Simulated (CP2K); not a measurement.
# TePb2S (R-3m) in CP2K: reference runs

How does TePb2S come out in PBE? The cell is run as given and disturbed, and energy against volume gives the equilibrium volume and stiffness.

Everything below comes from runs of CP2K 2026.2. Logs are shortened: lines on timing, memory, paths and dates and some standing lists are left out, and cuts for length are marked.

## (1) The crystal as given

It takes space group R-3m (No. 166, trigonal). The conventional cell has a = 4.444 Å, b = 4.444 Å, c = 21.780 Å, α = 90.00°, β = 90.00°, γ = 120.00°. Pb (site symmetry 3m) is surrounded by 3 S at 3.04 Å and 3 Te at 3.25 Å. Te (site symmetry -3m) is surrounded by 6 Pb at 3.25 Å. S (site symmetry -3m) is surrounded by 6 Pb at 3.04 Å.

The cell comes from a database or a generator and needn't be the stable form of this composition.

## (2) Single point, PBE

The input, tepb2s_scf.inp:

```
&GLOBAL
  PROJECT tepb2s_scf
  RUN_TYPE ENERGY_FORCE
  PRINT_LEVEL LOW
&END GLOBAL
&FORCE_EVAL
  METHOD QS
  STRESS_TENSOR ANALYTICAL
  &DFT
    BASIS_SET_FILE_NAME BASIS_MOLOPT_UZH
    POTENTIAL_FILE_NAME POTENTIAL_UZH
    &MGRID
      CUTOFF 450
      REL_CUTOFF 60
      NGRIDS 4
    &END MGRID
    &QS
      METHOD GPW
      EPS_DEFAULT 1.0E-10
    &END QS
    &KPOINTS
      SCHEME MONKHORST-PACK 7 7 7
      GAMMA_CENTERED T
      SYMMETRY T
      SYMMETRY_BACKEND SPGLIB
    &END KPOINTS
    &SCF
      SCF_GUESS ATOMIC
      EPS_SCF 1.0E-6
      MAX_SCF 100
      ADDED_MOS 14
      CHOLESKY OFF
      EPS_EIGVAL 1.0E-7
      &DIAGONALIZATION ON
        ALGORITHM STANDARD
      &END DIAGONALIZATION
      &MIXING ON
        METHOD BROYDEN_MIXING
        ALPHA 0.4
        BETA 1.5
        NBUFFER 8
      &END MIXING
      &SMEAR ON
        METHOD FERMI_DIRAC
        ELECTRONIC_TEMPERATURE [K] 580.226
      &END SMEAR
    &END SCF
    &XC
      &XC_FUNCTIONAL
        &GGA_X_PBE
        &END GGA_X_PBE
        &GGA_C_PBE
        &END GGA_C_PBE
      &END XC_FUNCTIONAL
    &END XC
    &PRINT
      &KPOINTS ON
      &END KPOINTS
      &MULLIKEN ON
      &END MULLIKEN
      &MO ON
        ENERGIES T
        OCCUPATION_NUMBERS T
        &EACH
          QS_SCF 0
        &END EACH
        ADD_LAST NUMERIC
      &END MO
      &LOWDIN ON
      &END LOWDIN
      &HIRSHFELD ON
        SHAPE_FUNCTION DENSITY
      &END HIRSHFELD
      &E_DENSITY_CUBE ON
        STRIDE 1
      &END E_DENSITY_CUBE
      &V_HARTREE_CUBE ON
        STRIDE 1
      &END V_HARTREE_CUBE
      &ELF_CUBE ON
        STRIDE 1
      &END ELF_CUBE
    &END PRINT
  &END DFT
  &SUBSYS
    &CELL
      A 4.4439521476 0.0000000000 0.0000000000
      B 2.2219760738 3.8485754530 0.0000000000
      C 0.0000000000 -2.5657169687 7.2598916063
      PERIODIC XYZ
    &END CELL
    &COORD
      SCALED
      Pb  0.2582880000 0.4834240000 0.2251360000
      Pb  0.7417120000 0.5165760000 0.7748640000
      Te  0.5000000000 0.0000000000 0.5000000000
      S   0.0000000000 0.0000000000 0.0000000000
    &END COORD
    &KIND Pb
      BASIS_SET TZVP-MOLOPT-PBE-GTH-q4
      POTENTIAL GTH-PBE-q4
    &END KIND
    &KIND Te
      BASIS_SET TZVP-MOLOPT-PBE-GTH-q6
      POTENTIAL GTH-PBE-q6
    &END KIND
    &KIND S
      BASIS_SET TZVP-MOLOPT-PBE-GTH-q6
      POTENTIAL GTH-PBE-q6
    &END KIND
    &PRINT
      &ATOMIC_COORDINATES ON
      &END ATOMIC_COORDINATES
      &CELL ON
      &END CELL
      &SYMMETRY ON
      &END SYMMETRY
    &END PRINT
  &END SUBSYS
  &PRINT
    &FORCES ON
    &END FORCES
    &STRESS_TENSOR ON
    &END STRESS_TENSOR
  &END PRINT
&END FORCE_EVAL
```

Potentials or basis: POTENTIAL_UZH Pb GTH-PBE-q4, Te GTH-PBE-q6, S GTH-PBE-q6; TZVP-MOLOPT-PBE-GTH basis.

The run is started by

```
$ OMP_NUM_THREADS=1 mpirun -n 3 cp2k.psmp -i tepb2s_scf.inp -o tepb2s_scf.out
```

tepb2s_scf.out:

```text

 CP2K| version string:                                       CP2K version 2026.2
 CP2K| Input file name                                            tepb2s_scf.inp

 GLOBAL| Force Environment number                                              1
 GLOBAL| Basis set file name                                    BASIS_MOLOPT_UZH
 GLOBAL| Potential file name                                       POTENTIAL_UZH
 GLOBAL| MM Potential file name                                     MM_POTENTIAL
 GLOBAL| Coordinate file name                                      __STD_INPUT__
 GLOBAL| Method name                                                        CP2K
 GLOBAL| Project name                                                 tepb2s_scf
 GLOBAL| Run type                                                   ENERGY_FORCE
 GLOBAL| FFT library                                                       FFTW3
[... 6 lines left out ...]
 GLOBAL| Total number of message passing processes                             3
 GLOBAL| Number of threads for this process                                    1
 GLOBAL| CPU model name                                                  UNKNOWN

 CELL| Volume [angstrom^3]:                                           124.165092
 CELL| Vector a [angstrom]:       4.444     0.000     0.000   |a| =     4.443952
 CELL| Vector b [angstrom]:       2.222     3.849     0.000   |b| =     4.443952
 CELL| Vector c [angstrom]:       0.000    -2.566     7.260   |c| =     7.699930
 CELL| Angle (b,c), alpha [degree]:                                   106.772419
 CELL| Angle (a,c), beta  [degree]:                                    90.000000
 CELL| Angle (a,b), gamma [degree]:                                    60.000000
 CELL| Numerically orthorhombic:                                              NO
 CELL| Periodicity                                                           XYZ

 CELL_REF| Volume [angstrom^3]:                                       124.165092
 CELL_REF| Vector a [angstrom     4.444     0.000     0.000   |a| =     4.443952
 CELL_REF| Vector b [angstrom     2.222     3.849     0.000   |b| =     4.443952
 CELL_REF| Vector c [angstrom     0.000    -2.566     7.260   |c| =     7.699930
 CELL_REF| Angle (b,c), alpha [degree]:                               106.772419
 CELL_REF| Angle (a,c), beta  [degree]:                                90.000000
 CELL_REF| Angle (a,b), gamma [degree]:                                60.000000
 CELL_REF| Numerically orthorhombic:                                          NO
 CELL_REF| Periodicity                                                       XYZ

[... 8 lines left out ...]
 TOTAL NUMBERS AND MAXIMUM NUMBERS

  Total number of            - Atomic kinds:                                   3
                             - Atoms:                                          4
                             - Shell sets:                                     4
                             - Shells:                                        28
                             - Primitive Cartesian functions:                 16
                             - Cartesian basis functions:                     72
                             - Spherical basis functions:                     68

  Maximum angular momentum of- Orbital basis functions:                        2
                             - Local part of the GTH pseudopotential:          0
                             - Non-local part of the GTH pseudopotential:      4

 MODULE QUICKSTEP: ATOMIC COORDINATES IN ANGSTROM

   Atom Kind Element         X             Y             Z       Z(eff)     Mass
      1    1 Pb   82      2.221976      1.282858      1.634463   4.0000 207.2000
      2    1 Pb   82      4.443952     -0.000000      5.625429   4.0000 207.2000
      3    2 Te   52      2.221976     -1.282858      3.629946   6.0000 127.6000
      4    3 S    16      0.000000      0.000000      0.000000   6.0000  32.0650

 Crystal Symmetry Information
       International Symbol:                                                R-3m
       Point Group Symbol:                                                   -3m
       Schoenflies Symbol:                                                 D3d^5
       Number of Symmetry Operations:                                         12

 SCF PARAMETERS         Density guess:                                    ATOMIC
[... 9 lines left out ...]
                        --------------------------------------------------------
                        level_shift [a.u.]:                             0.000000
                        added MOs                                        14    0
                        --------------------------------------------------------
                        Mixing method:                            BROYDEN_MIXING
                                                charge density mixing in g-space
[... 82 lines left out ...]
     6 Broy./Diag. 0.40E+00    1.5     0.00367949       -25.5390486326 -1.60E-02
     7 Broy./Diag. 0.40E+00    1.5     0.00261717       -25.5177991043  2.12E-02
     8 Broy./Diag. 0.40E+00    1.4     0.00123329       -25.5178149674 -1.59E-05
     9 Broy./Diag. 0.40E+00    1.4     0.00041428       -25.5160394828  1.78E-03
    10 Broy./Diag. 0.40E+00    1.5     0.00048875       -25.5173114629 -1.27E-03
    11 Broy./Diag. 0.40E+00    1.5     0.00007127       -25.5168687142  4.43E-04
    12 Broy./Diag. 0.40E+00    1.5     0.00007435       -25.5171797007 -3.11E-04
    13 Broy./Diag. 0.40E+00    1.5     0.00001758       -25.5171979983 -1.83E-05
    14 Broy./Diag. 0.40E+00    1.5     0.00001241       -25.5172181527 -2.02E-05
    15 Broy./Diag. 0.40E+00    1.5     0.00000401       -25.5172165077  1.65E-06
    16 Broy./Diag. 0.40E+00    1.5     0.00000101       -25.5172166622 -1.55E-07
    17 Broy./Diag. 0.40E+00    1.5     0.00000093       -25.5172214966 -4.83E-06

  *** SCF run converged in    17 steps ***

  Electronic density on regular grids:        -20.0000000000        0.0000000000
  Core density on regular grids:               19.9999999935       -0.0000000065
  Total charge density on r-space grids:       -0.0000000065
  Total charge density g-space grids:          -0.0000000065

  Overlap energy of the core charge distribution:               0.00000000001714
  Self energy of the core charge distribution:                -56.09125911697608
  Core Hamiltonian energy:                                     11.67685636113380
  Hartree energy:                                              24.91088615943368
  Exchange-correlation energy:                                 -6.01370446878010
  Electronic entropic energy:                                  -0.00000043139926
  Fermi energy:                                                 0.14587620363630

  Total energy:                                               -25.51722149657217
  Total energy (extrapolated to T->0):                        -25.51722128087254

 MO| EIGENVALUES AND OCCUPATION NUMBERS FOR K POINT 1
 MO|
 MO|  Index      Eigenvalue [a.u.]        Eigenvalue [eV]             Occupation
 MO|      1              -0.307237              -8.360342               2.000000
 MO|      2              -0.252679              -6.875749               2.000000
 MO|      3              -0.178663              -4.861676               2.000000
 MO|      4              -0.132994              -3.618957               2.000000
 MO|      5              -0.023149              -0.629912               2.000000
 MO|      6               0.023581               0.641667               2.000000
[... 106 lines left out ...]
 MO|     23               0.592819              16.131422               0.000000
 MO|     24               0.624669              16.998115               0.000000
 MO| Sum:                                                              20.000000
 MO| E(Fermi):            0.145876 a.u.          3.969493 eV
 MO| Band gap:            0.166897 a.u.          4.541501 eV

 MO| EIGENVALUES AND OCCUPATION NUMBERS FOR K POINT 5
 MO|
 MO|  Index      Eigenvalue [a.u.]        Eigenvalue [eV]             Occupation
 MO|      1              -0.307965              -8.380155               2.000000
 MO|      2              -0.252604              -6.873695               2.000000
 MO|      3              -0.162753              -4.428729               2.000000
 MO|      4              -0.151251              -4.115742               2.000000
 MO|      5              -0.022971              -0.625079               2.000000
 MO|      6               0.030792               0.837905               2.000000
[... 286 lines left out ...]
 MO|     23               0.582799              15.858769               0.000000
 MO|     24               0.622839              16.948302               0.000000
 MO| Sum:                                                              20.000000
 MO| E(Fermi):            0.145876 a.u.          3.969493 eV

 [... the levels of further k-points ...]

 The electron density is written in Cube    file format to the file:

 tepb2s_scf-ELECTRON_DENSITY-1_0.cube

 !-----------------------------------------------------------------------------!
                     Mulliken Population Analysis

 #  Atom  Element  Kind  Atomic population                           Net charge
       1     Pb       1          3.320407                              0.679593
       2     Pb       1          3.320407                              0.679593
       3     Te       2          6.579782                             -0.579782
       4     S        3          6.779403                             -0.779403
 # Total charge                             20.000000                 -0.000000

 !-----------------------------------------------------------------------------!

 !-----------------------------------------------------------------------------!
                           Hirshfeld Charges

  #Atom  Element  Kind  Ref Charge     Population                    Net charge
      1       Pb     1       4.000          3.763                         0.237
      2       Pb     1       4.000          3.763                         0.237
      3       Te     2       6.000          6.178                        -0.178
      4       S      3       6.000          6.297                        -0.297

  Total Charge                                                           -0.000
 !-----------------------------------------------------------------------------!

 LOWDIN POPULATION ANALYSIS

 #  Atom  Element  Kind  Atomic population                           Net charge
       1     Pb       1          4.123859                             -0.123859
       2     Pb       1          4.123859                             -0.123859
       3     Te       2          5.537392                              0.462608
       4     S        3          6.214890                             -0.214890
 # Total charge                             20.000000                  0.000000

               ----- ELF is computed on the real space grid -----

 ELF is written in Cube    file format to the file:

 tepb2s_scf-ELF_S1-1_0.cube

 ENERGY| Total FORCE_EVAL ( QS ) energy [hartree]            -25.517221853116371

 FORCES| Atomic forces [hartree/bohr]
 FORCES|   Atom     x               y               z               |f|
 FORCES|      1  3.48483387E-10 -8.85836336E-09 -2.53757564E-04   2.53757564E-04
 FORCES|      2 -4.53242559E-10  5.06261582E-09  2.53759501E-04   2.53759501E-04
 FORCES|      3 -1.00944150E-10  8.54953637E-10 -4.76824765E-09   4.84534014E-09
 FORCES|      4  2.05459175E-10  2.93694941E-09  2.83317260E-09   4.08592123E-09
 FORCES| Sum    -2.44147450E-13 -3.84449561E-12  1.39798411E-12
 FORCES| Total atomic force                                       4.09806223E-12

 STRESS| Analytical stress tensor [bar]
 STRESS|                        x                   y                   z
 STRESS|      x        5.03900046040E+03   1.97975172645E-03  -7.04077760557E-04
 STRESS|      y        1.97975172645E-03   5.03926159247E+03   1.53975252350E-02
 STRESS|      z       -7.04077760557E-04   1.53975252350E-02   5.03019945209E+03
 STRESS| 1/3 Trace                                             5.03615383499E+03
 STRESS| Determinant                                           1.27731057321E+11

 STRESS| Eigenvectors and eigenvalues of the analytical stress tensor [bar]
 STRESS|                        1                   2                   3
 STRESS| Eigenvalues   5.03019942587E+03   5.03900044547E+03   5.03926163362E+03
 STRESS|      x           0.000080381524      0.999971302880      0.007575417780
 STRESS|      y          -0.001699114877     -0.007575270296      0.999969863690
 STRESS|      z           0.999998553273     -0.000093250606      0.001698457206
```

Wall time 32 s (3 MPI ranks of Arm Neoverse N1, shared host).

Results:

```yaml
Free_energy: -694.3589 eV
Pressure: 0.5 GPa
Largest_force: 0.013 eV/Å
Band_gap_on_the_k_mesh: 0.63 eV, direct
Mulliken_charges: Pb +0.68; Te -0.58; S -0.78 e
Hirshfeld_charges: Pb +0.24; Te -0.18; S -0.30 e
```

Forces in eV/Å, atoms in the order of the input:
```
Pb   0.000  0.000 -0.013
Pb   0.000  0.000  0.013
Te   0.000  0.000  0.000
S    0.000  0.000  0.000
```

Caveat: Mulliken charges move with the basis; with these potentials and basis sets, volumes of gold and of layered tellurides can stand 1.5 % and more from those of plane-wave programs; spin-orbit coupling is left out, which as a rule narrows the gap of such compounds by several tenths of an eV; an odd mesh through Γ misses points on the zone boundary, where band edges often lie; the basis of atomic orbitals isn't converged, which shifts pressures, moduli and gaps.

## (3) Single point, PBE, 31.04 Å³/atom

The input, tepb2s_eos.inp:

```
&GLOBAL
  PROJECT tepb2s_eos
  RUN_TYPE ENERGY_FORCE
  PRINT_LEVEL LOW
&END GLOBAL
&FORCE_EVAL
  METHOD QS
  STRESS_TENSOR ANALYTICAL
  &DFT
    BASIS_SET_FILE_NAME BASIS_MOLOPT_UZH
    POTENTIAL_FILE_NAME POTENTIAL_UZH
    &MGRID
      CUTOFF 450
      REL_CUTOFF 60
      NGRIDS 4
    &END MGRID
    &QS
      METHOD GPW
      EPS_DEFAULT 1.0E-10
    &END QS
    &KPOINTS
      SCHEME MONKHORST-PACK 7 7 7
      GAMMA_CENTERED T
      SYMMETRY T
      SYMMETRY_BACKEND SPGLIB
    &END KPOINTS
    &SCF
      SCF_GUESS ATOMIC
      EPS_SCF 1.0E-6
      MAX_SCF 100
      ADDED_MOS 14
      CHOLESKY OFF
      EPS_EIGVAL 1.0E-7
      &DIAGONALIZATION ON
        ALGORITHM STANDARD
      &END DIAGONALIZATION
      &MIXING ON
        METHOD BROYDEN_MIXING
        ALPHA 0.4
        BETA 1.5
        NBUFFER 8
      &END MIXING
      &SMEAR ON
        METHOD FERMI_DIRAC
        ELECTRONIC_TEMPERATURE 580.23
      &END SMEAR
    &END SCF
    &XC
      &XC_FUNCTIONAL
        &GGA_X_PBE
        &END GGA_X_PBE
        &GGA_C_PBE
        &END GGA_C_PBE
      &END XC_FUNCTIONAL
    &END XC
    &PRINT
      &KPOINTS ON
      &END KPOINTS
      &MULLIKEN ON
      &END MULLIKEN
      &MO ON
        ENERGIES T
        OCCUPATION_NUMBERS T
        &EACH
          QS_SCF 0
        &END EACH
        ADD_LAST NUMERIC
      &END MO
    &END PRINT
  &END DFT
  &SUBSYS
    &CELL
      A 4.4439521476 0.0000000000 0.0000000000
      B 2.2219760738 3.8485754530 0.0000000000
      C 0.0000000000 -2.5657169687 7.2598916063
      PERIODIC XYZ
    &END CELL
    &COORD
      Pb  2.2219760738 1.2828584843 1.6344629567
      Pb  4.4439521476 -0.0000000000 5.6254286496
      Te  2.2219760738 -1.2828584843 3.6299458032
      S   0.0000000000 0.0000000000 0.0000000000
    &END COORD
    &KIND Pb
      BASIS_SET TZVP-MOLOPT-PBE-GTH-q4
      POTENTIAL GTH-PBE-q4
    &END KIND
    &KIND Te
      BASIS_SET TZVP-MOLOPT-PBE-GTH-q6
      POTENTIAL GTH-PBE-q6
    &END KIND
    &KIND S
      BASIS_SET TZVP-MOLOPT-PBE-GTH-q6
      POTENTIAL GTH-PBE-q6
    &END KIND
    &PRINT
      &ATOMIC_COORDINATES ON
      &END ATOMIC_COORDINATES
      &CELL ON
      &END CELL
    &END PRINT
  &END SUBSYS
  &PRINT
    &FORCES ON
    &END FORCES
    &STRESS_TENSOR ON
    &END STRESS_TENSOR
  &END PRINT
&END FORCE_EVAL
```

Potentials or basis: POTENTIAL_UZH Pb GTH-PBE-q4, Te GTH-PBE-q6, S GTH-PBE-q6; TZVP-MOLOPT-PBE-GTH basis.

The run is started by

```
$ OMP_NUM_THREADS=1 mpirun -n 3 cp2k.psmp -i tepb2s_eos.inp -o tepb2s_eos.out
```

Run time: 29 s. Hardware: 3 MPI ranks of Arm Neoverse N1, shared host.

It converged, with:

* Free energy: -694.3589 eV
* Pressure: 0.5 GPa
* Largest force: 0.013 eV/Å
* Band gap on the k mesh: 0.63 eV, direct
* Mulliken charges: Pb +0.68; Te -0.58; S -0.78 e

Caveat: Mulliken charges move with the basis; with these potentials and basis sets, volumes of gold and of layered tellurides can stand 1.5 % and more from those of plane-wave programs; spin-orbit coupling is left out, which as a rule narrows the gap of such compounds by several tenths of an eV; an odd mesh through Γ misses points on the zone boundary, where band edges often lie; the basis of atomic orbitals isn't converged, which shifts pressures, moduli and gaps.

(Continued in part 2 of 3.)
